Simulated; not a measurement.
# GdZn (Pm-3m): comparison of magnetic orders from a Python script

Wanted for GdZn (Pm-3m): a comparison of magnetic orders.

Program: an electronic-structure code, driven from Python. Level of theory: DFT r2SCAN, plane waves, PAW. These are calculated values, not measurements.

**1. The structure**

The structure is cubic, space group Pm-3m (No. 221). Conventional cell: a = 3.618 Å, b = 3.618 Å, c = 3.618 Å, α = 90.00°, β = 90.00°, γ = 90.00°. Gd (site symmetry m-3m) has 8 Zn at 3.13 Å as nearest neighbours. Zn (site symmetry m-3m) has 8 Gd at 3.13 Å as nearest neighbours.

The script holds or builds the structure itself.

**2. The code**

File orders_gdzn.py:

```python
# -*- coding: utf-8 -*-
"""Ferro, antiferro and non-magnetic states of GdZn."""

import dft as az
import numpy as np


def count_gap(report):
    # lowest empty less highest filled band, counting bands; zero where they overlap
    return max(report.get("gap_by_band_count_ev") or 0.0, 0.0)

CELL = [
    [3.618, 0.0, 0.0],
    [0.0, 7.236, 0.0],
    [0.0, 0.0, 3.618],
]
ATOMS = [
    ("Gd", [0.0, 0.0, 0.0]),
    ("Zn", [0.5, 0.25, 0.5]),
    ("Gd", [0.0, 0.5, 0.0]),
    ("Zn", [0.5, 0.75, 0.5]),
]


def build(moments):
    crystal = az.Crystal(lattice=az.Lattice.of(CELL))
    for (symbol, position), moment in zip(ATOMS, moments):
        crystal = crystal.atom(symbol, position, moment=moment or None)
    return crystal

# starting moments in muB, one an atom
orders = {
    "FM": [8.4, 0, 8.4, 0],
    "AFM": [8.4, 0, -8.4, 0],
}

rows = []
for label, moments in orders.items():
    model = (
        build(moments).calculation()
        .functional(az.Functional.R2SCAN)
        .basis(56 * az.Ry)
        .kpoints(8, 4, 8)
        .occupations("methfessel_paxton", width=0.01)
        .spin("collinear")
        .band_table()
    )
    rep = model.run(threads=1, pin="off").report
    rows.append((label, rep["free_energy_ev"], rep["magnetization_mub"], rep["absolute_magnetization_mub"], max(abs(m) for m in rep["site_moments_mub"]), count_gap(rep)))
    print(label, "site moments:", [round(m, 2) for m in rep["site_moments_mub"]])

lowest = min(row[1] for row in rows)
rows = [(row[0], 1000 * (row[1] - lowest) / 2, *row[2:]) for row in sorted(rows, key=lambda row: row[1])]
print("         order  meV/magnetic atom         net muB    absolute muB  largest site muB  gap by band count eV")
for row in rows:
    print(f"{str(row[0]):>14s}  {row[1]:17.2f}  {row[2]:14.3f}  {row[3]:14.3f}  {row[4]:16.3f}  {row[5]:20.3f}")
print("lowest of these starts:", rows[0][0])
```

**3. The input behind the calls**

The engine receives this input (first run):

```yaml
crystal:
  lattice:
    - [3.618, 0.0, 0.0]
    - [0.0, 7.236, 0.0]
    - [0.0, 0.0, 3.618]
  atoms:
    - { symbol: Gd, position: [0.0, 0.0, 0.0], spin: 8.4 }
    - { symbol: Zn, position: [0.5, 0.25, 0.5] }
    - { symbol: Gd, position: [0.0, 0.5, 0.0], spin: 8.4 }
    - { symbol: Zn, position: [0.5, 0.75, 0.5] }
basis:
  ecutwfc: 761.918814887664
kpoints:
  mp_grid:
    grid: [8, 4, 8]
hamiltonian:
  xc: r2scan
magnetization:
  spin_polarized: true
scf:
  occupations:
    method: methfessel_paxton
    width: 0.01
output:
  eigenvalues: true
```

**4. The run**

Run with:

```console
$ python orders_gdzn.py
```

Log:

```text
DeckWarning: where an SCF of this run starts from atoms to list the orders of its open shells, Gd (sites 0, 2, from 0) starts with 6.64 μB on its 4f shell and 0.64 μB on its 5d shell, in the place of the 8.40 μB that the deck gives it: its open shells can hold no more by Hund's first rule. To start from spheres of the given moment, type scf.initial_density.shell_occupations: []
FM site moments: [7.36, 0.08, 7.36, 0.08]
DeckWarning: where an SCF of this run starts from atoms to list the orders of its open shells, Gd (site 0, from 0) starts with 6.64 μB on its 4f shell and 0.64 μB on its 5d shell, in the place of the 8.40 μB that the deck gives it: its open shells can hold no more by Hund's first rule. To start from spheres of the given moment, type scf.initial_density.shell_occupations: []
DeckWarning: where an SCF of this run starts from atoms to list the orders of its open shells, Gd (site 2, from 0) starts with -6.64 μB on its 4f shell and -0.64 μB on its 5d shell, in the place of the -8.40 μB that the deck gives it: its open shells can hold no more by Hund's first rule. To start from spheres of the given moment, type scf.initial_density.shell_occupations: []
AFM site moments: [7.26, 0.0, -7.26, -0.0]
         order  meV/magnetic atom         net muB    absolute muB  largest site muB  gap by band count eV
            FM               0.00          15.844          15.852             7.361                 0.000
           AFM              27.20           0.000          15.254             7.259                 0.000
lowest of these starts: FM
```

(Warnings from the package without file and line.)

Run time: 4.1 min. Hardware: 1 thread of Arm Neoverse V2, shared host; peak memory 1.3 GiB.

**5. What changed from run to run**

The engine's inputs for the other runs:

Run 2, against run 1:

```diff
@@ -9 +9 @@
-    - { symbol: Gd, position: [0.0, 0.5, 0.0], spin: 8.4 }
+    - { symbol: Gd, position: [0.0, 0.5, 0.0], spin: -8.4 }
```

**6. What the script built**

Run 2 starts from these 4 atoms:

```xyz
4
Lattice="3.618 0.000 0.000 0.000 7.236 0.000 0.000 0.000 3.618" Properties=species:S:1:pos:R:3 pbc="T T T"
Gd    0.000    0.000    0.000
Zn    1.809    1.809    1.809
Gd    0.000    3.618    0.000
Zn    1.809    5.427    1.809
```

Lines on the test bed's own set-up are left out of the output.

A comment line of the script is reworded here; the code is as run.

**7. What each run gave**

The 2 runs, in the order started:

```csv
run,order,energy from run 1 (meV/atom),moment (μB/cell),SCF cycles,CPU time (s)
1,FM,0.00,15.84,17,150
2,AFM,13.60,0.00,17,92
```

Energies are free energies F = E - TS of the smeared occupations. 

**8. Outcome**

| quantity | value |
| --- | --- |
| runs compared | 2 |
| lowest | run 1 (FM) |
| next above it by | 13.6 meV/atom |

**Reading.** In order of energy: ferromagnetic (+0.0 meV an atom, largest site moment 7.36 μB) and antiferro- or ferrimagnetic (+13.6 meV an atom, largest site moment 7.26 μB). These are the states reached from the starts typed. What to keep in mind:
- Open f shells: without a Hubbard U, without spin-orbit coupling; the state reached hangs on the start and needn't be the lowest.
- For a metal this k-point mesh is coarse: on a finer one energies can move by several to tens of meV an atom and pressures by half a GPa or more, differences at one mesh by less.
- r2SCAN tends to overestimate the moments of itinerant magnets.
- Each row is the state reached from that start at the given structure, not necessarily the lowest of its order; other orders weren't tried.
